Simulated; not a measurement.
# LiIn: response to strain

Aim: deform LiIn (equal xx and yy strain of +1 %) and compute stress, forces and field gradients with LAPW, PAW and all-electron datasets made for the crystal.

Program: an electronic-structure code. Level of theory: DFT PBEsol, scalar-relativistic. These are calculated values, not measurements.

### Step 1. Starting point

The structure is cubic, space group Fd-3m (No. 227). The conventional cell has a = 6.786 Å, b = 6.786 Å, c = 6.786 Å, α = 90.00°, β = 90.00°, γ = 90.00°. Li (site symmetry -43m) is surrounded by 4 Li at 2.94 Å and 4 In at 2.94 Å. In (site symmetry -43m) is surrounded by 4 Li at 2.94 Å and 4 In at 2.94 Å.

As a file:

```
Li In
1.0
     0.00000    3.39300    3.39300
     3.39300    0.00000    3.39300
     3.39300    3.39300    0.00000
Li In
2 2
Direct
  0.00000 0.00000 0.00000
  0.25000 0.25000 0.25000
  0.50000 0.50000 0.50000
  0.75000 0.75000 0.75000
```

Atoms are numbered in the order of the input: Li1, Li2, In3, In4.

### Step 2. The deformed structure

Space group Fd-3m before, I4_1/amd after.

### Step 3. All-electron LAPW

Input file input.yaml:

```yaml
crystal:
  lattice:
    - [0.0, 3.42693, 3.393]
    - [3.42693, 0.0, 3.393]
    - [3.42693, 3.42693, 0.0]
  atoms:
    - { symbol: Li, position: [0.0, 0.0, 0.0] }
    - { symbol: Li, position: [0.25, 0.25, 0.25] }
    - { symbol: In, position: [0.5, 0.5, 0.5] }
    - { symbol: In, position: [0.75, 0.75, 0.75] }
kpoints:
  mp_grid: { grid: [9, 9, 9] }
  band_path:
    path:
      - [0.0, 0.0, 0.0]
      - [0.0, 0.5, 0.5]
      - [0.25, 0.75, 0.5]
      - [0.0, 0.5, 0.0]
      - [0.0, 0.0, 0.0]
      - [0.5, 0.5, 0.0]
      - [0.3775125, 0.6224875, 0.0]
      - [-0.3775125, 0.3775125, 0.0]
      - [0.0, 0.0, 0.0]
    npoints: 5
scf:
  occupations: { method: fermi_dirac, width: 0.03 }
hamiltonian:
  xc: pbesol
  pseudopotentials: { kind: all_electron, lapw: { basis_error: 0.001 } }
output:
  forces: true
  stress: true
  eigenvalues: true
```

Command:

```
dft run input.yaml --threads 1 --pin off --max-ram 4096MiB --backend cpu --events-out ev --progress --plain --runs-dir out
```

The program printed (excerpt; [...] marks lines left out):

```text
LAPW: plane waves up to 7.710 Å⁻¹, error target 1.0e-3 eV per atom; small_component_spin mean_spin; Li in spheres of 1.479 Å, 3 of its electrons in bands, Dirac shells []; In in spheres of 1.479 Å, 21 of its electrons in bands, Dirac shells []
[...]
Pseudopotentials: kind: all_electron
Pseudopotential: Li, LAPW, valence charge 3, Koelling and Harmon's equation, gaussian nucleus
Pseudopotential: In, LAPW, valence charge 21, Koelling and Harmon's equation, gaussian nucleus
Functional definition: PBEsol
[...]
Crystal: 4 atoms, lattice volume = 79.694 Å³
Basis set: ecut = 226.4614197416751 eV, 609 PW (Γ), exchange–correlation at level 2
Bands: 29, of which v1, the nominal top of the filled ones, is band 24 counted from 1 (23 counted from 0)
Symmetry: 16 space group operations
Space group: I41/amd (ITA 141), of the structure as read, at distance tolerance 4.3e-5 Å
k-points: 75 of 729
[...]
SCF iter   1: F=—  HF=-320354.507594 eV  |F-HF|=—  |Δ(HF+E_count)|=         —  Δρ=1.03e-2  dr2=6.38e-2  ethr=1.33e-4  ⟨swp⟩=3.1  Hψ=15068  notcnv=0
[...]
the basis was enlarged: its passes take 149.2 KiB over the memory plan, 1 of 1 planned eigensolver slots
[...]
SCF iter   9: F=-320354.318290 eV  HF=-320354.318290 eV  |F-HF|=1.86e-9  |Δ(HF+E_count)|=   2.88e-8  Δρ=2.05e-6  dr2=6.24e-9  ethr=2.40e-10  ⟨swp⟩=2.1  Hψ=6192  notcnv=0
[...]
NSCF: frozen V_eff on 41 k-points
SCF converged after 9 iterations
Free energy (F): -320354.318290 eV
[...]
E sigma→0 (E₀):  -320354.316697 eV
Entropy (-TS):   -0.003186 eV (-0.796 meV/atom)
Fermi energy:    10.286180 eV
[...]
--- Forces (eV/Å), atoms counted from 1 ---
  atom   1  Li     0.00000000     0.00000000     0.00000000
  atom   2  Li     0.00000000    -0.00000000     0.00000000
  atom   3  In     0.00000000    -0.00000000     0.00000000
  atom   4  In     0.00000000    -0.00000000     0.00000000
[...]
--- Stress (GPa, compression-positive) ---
       -0.802539       0.000000       0.000000
        0.000000      -0.802539       0.000000
        0.000000       0.000000      -0.893158
  P = ⅓ Tr σ = -0.8327 GPa (-8.327 kbar)
--- Band table (eV; the first three rows and the last of 75) ---
[...]
```

It took 46 s on 1 thread of Arm Neoverse V2, shared host; peak memory 0.6 GiB.

In short: pressure -0.83 GPa; no gap.

### Step 4. PAW on the default files

Input file input.yaml:

```yaml
crystal:
  lattice:
    - [0.0, 3.42693, 3.393]
    - [3.42693, 0.0, 3.393]
    - [3.42693, 3.42693, 0.0]
  atoms:
    - { symbol: Li, position: [0.0, 0.0, 0.0] }
    - { symbol: Li, position: [0.25, 0.25, 0.25] }
    - { symbol: In, position: [0.5, 0.5, 0.5] }
    - { symbol: In, position: [0.75, 0.75, 0.75] }
kpoints:
  mp_grid: { grid: [9, 9, 9] }
scf:
  occupations: { method: fermi_dirac, width: 0.03 }
hamiltonian:
  xc: pbesol
  pseudopotentials: { kind: paw }
output:
  forces: true
  stress: true
  eigenvalues: true
  efg: { contact_densities: true }
```

Command:

```
dft run input.yaml --threads 1 --pin off --max-ram 4096MiB --backend cpu --events-out ev --progress --plain --runs-dir out
```

The program printed (excerpt; [...] marks lines left out):

```text
In: output.efg is read without spin–orbit coupling, which moves field gradients at and beside such atoms by some per cent and up to a factor of two; PAW files take it under magnetization.noncollinear and magnetization.spin_orbit
[...]
Pseudopotentials: kind: paw
Pseudopotential: Li, paw, valence charge 3, recommended cutoff 420 eV (normal)
Pseudopotential: In, paw, valence charge 13, recommended cutoff 420 eV (normal)
Functional definition: PBEsol
[...]
Crystal: 4 atoms, lattice volume = 79.694 Å³
Basis set: ecut = 420 eV, 1503 PW (Γ), exchange–correlation on 72×72×72 points (8 copies of the dense FFT grid, shifted against one another)
Bands: 20, of which v1, the nominal top of the filled ones, is band 16 counted from 1 (15 counted from 0)
Symmetry: 16 space group operations
Space group: I41/amd (ITA 141), of the structure as read, at distance tolerance 4.3e-5 Å
k-points: 75 of 729
[...]
  P = ⅓ Tr σ = -0.8383 GPa (-8.383 kbar)
--- PAW observables at the nuclei: V_zz in 10²¹ V/m², potentials from the cell's mean, atoms counted from 1 ---
  atom   1  Li V_zz =    -0.004263   η = 0.0000   by run symmetry: allowed
            electrostatic potential = -169.126129 V   contact ρ = 92.950528 e/Å³
  atom   2  Li V_zz =    -0.004263   η = 0.0000   by run symmetry: allowed
            electrostatic potential = -169.126129 V   contact ρ = 92.950528 e/Å³
  atom   3  In V_zz =    -0.363994   η = 0.0000   by run symmetry: allowed
            electrostatic potential = -7936.507687 V   contact ρ = 1131378.353709 e/Å³
  atom   4  In V_zz =    -0.363994   η = 0.0000   by run symmetry: allowed
            electrostatic potential = -7936.507687 V   contact ρ = 1131378.353709 e/Å³
--- Band table (eV; the first three rows and the last of 75) ---
  k-point 0: bands = ["-38.7120", "-38.6935", "-6.9947", "-6.9880", "-6.9880", "-6.9435", "-6.9383", "-6.5956", "-6.5956", "-6.5913", "-6.5352", "-6.5340", "-1.0221", "8.6366", "8.8404", "8.8404", "8.8451", "9.2006", "9.2471", "9.2471"]
[...]
```

Run time: 8.1 s. Hardware: 1 thread of Arm Neoverse V2, shared host; peak memory 0.44 GiB.

Result: pressure -0.84 GPa; no gap; Vzz Li1 0.00 (η = 0.00), In3 -0.36 (η = 0.00) (10²¹ V/m²).

### Step 5. All-electron PAW on datasets made for the crystal

Edit input.yaml of step 4 so:

```diff
@@ -16,3 +16,3 @@
   xc: pbesol
-  pseudopotentials: { kind: paw }
+  pseudopotentials: { kind: all_electron, datasets: crystal }
 output:
```

Command:

```
dft run input.yaml --threads 1 --pin off --max-ram 4096MiB --backend cpu --events-out ev --progress --plain --runs-dir out
```

The program printed (excerpt; [...] marks lines left out):

```text
[...]
band count auto-derived: 19 (N_el = 28.0; filled up to band 14; 18 by the electrons, moments and atoms)
In: output.efg is read without spin–orbit coupling, which moves field gradients at and beside such atoms by some per cent and up to a factor of two; PAW files take it under magnetization.noncollinear and magnetization.spin_orbit
[...]
Pseudopotentials: kind: all_electron
Pseudopotential: Li, paw, valence charge 1, recommended cutoff 240 eV (normal), Koelling and Harmon's equation, gaussian nucleus
Pseudopotential: In, paw, valence charge 13, recommended cutoff 240 eV (normal), Koelling and Harmon's equation, gaussian nucleus
Functional definition: PBEsol
[...]
Crystal: 4 atoms, lattice volume = 79.694 Å³
Basis set: ecut = 240 eV, 645 PW (Γ), exchange–correlation on 50×50×50 points (8 copies of the dense FFT grid, shifted against one another)
[...]
  P = ⅓ Tr σ = -0.8324 GPa (-8.324 kbar)
--- PAW observables at the nuclei: V_zz in 10²¹ V/m², potentials from the cell's mean, atoms counted from 1 ---
  atom   1  Li V_zz =    -0.003889   η = 0.0000   by run symmetry: allowed
            electrostatic potential = -168.910990 V   contact ρ = 92.956227 e/Å³
  atom   2  Li V_zz =    -0.003889   η = 0.0000   by run symmetry: allowed
            electrostatic potential = -168.910990 V   contact ρ = 92.956227 e/Å³
  atom   3  In V_zz =    -0.365260   η = 0.0000   by run symmetry: allowed
            electrostatic potential = -7934.623744 V   contact ρ = 1131308.446163 e/Å³
  atom   4  In V_zz =    -0.365260   η = 0.0000   by run symmetry: allowed
            electrostatic potential = -7934.623744 V   contact ρ = 1131308.446163 e/Å³
--- Band table (eV; the first three rows and the last of 75) ---
  k-point 0: bands = ["-4.8829", "-4.8764", "-4.8764", "-4.8319", "-4.8268", "-4.4838", "-4.4838", "-4.4793", "-4.4234", "-4.4220", "1.0832", "10.7415", "10.9462", "10.9462", "10.9508", "11.3062", "11.3527"]
[...]
```

Wall time 12 s (1 thread of Arm Neoverse V2, shared host); peak memory 0.5 GiB.

Read from it: pressure -0.83 GPa; no gap; Vzz Li1 0 (by symmetry or below 0.004), In3 -0.37 (η = 0.00) (10²¹ V/m²).

### Step 6. Stress and forces compared

Stress (GPa, compression positive):

```tsv
method	xx	yy	zz	yz	xz	xy
LAPW	-0.80	-0.80	-0.89	0.00	0.00	0.00
PAW	-0.81	-0.81	-0.90	0.00	0.00	0.00
crystal datasets	-0.80	-0.80	-0.89	0.00	0.00	0.00
```

| method | pressure (GPa) | Vzz Li1 (10²¹ V/m²) | Vzz In3 (10²¹ V/m²) | SCF cycles, by the record's count |
| --- | --- | --- | --- | --- |
| LAPW | -0.83 | – | – | 9 |
| PAW | -0.84 | 0.00 | -0.36 | 7 |
| crystal datasets | -0.83 | 0.00 | -0.37 | 9 |

### Step 7. Summary of results

| quantity | value |
| --- | --- |
| pressure | LAPW -0.83, PAW -0.84, crystal datasets -0.83 GPa |
| largest shear or deviatoric stress (LAPW) | 0.06 GPa |

In words: The largest part of the stress beyond the pressure is 0.06 GPa in size, in the zz component; the atoms are carried along and not relaxed. No run of the undeformed cell stands beside it, so pressure and stress hold what the given cell had before the change, as far as its symmetry allows. PAW: stress within 0.01 GPa of LAPW. Crystal datasets: stress within 0.01 GPa of LAPW.
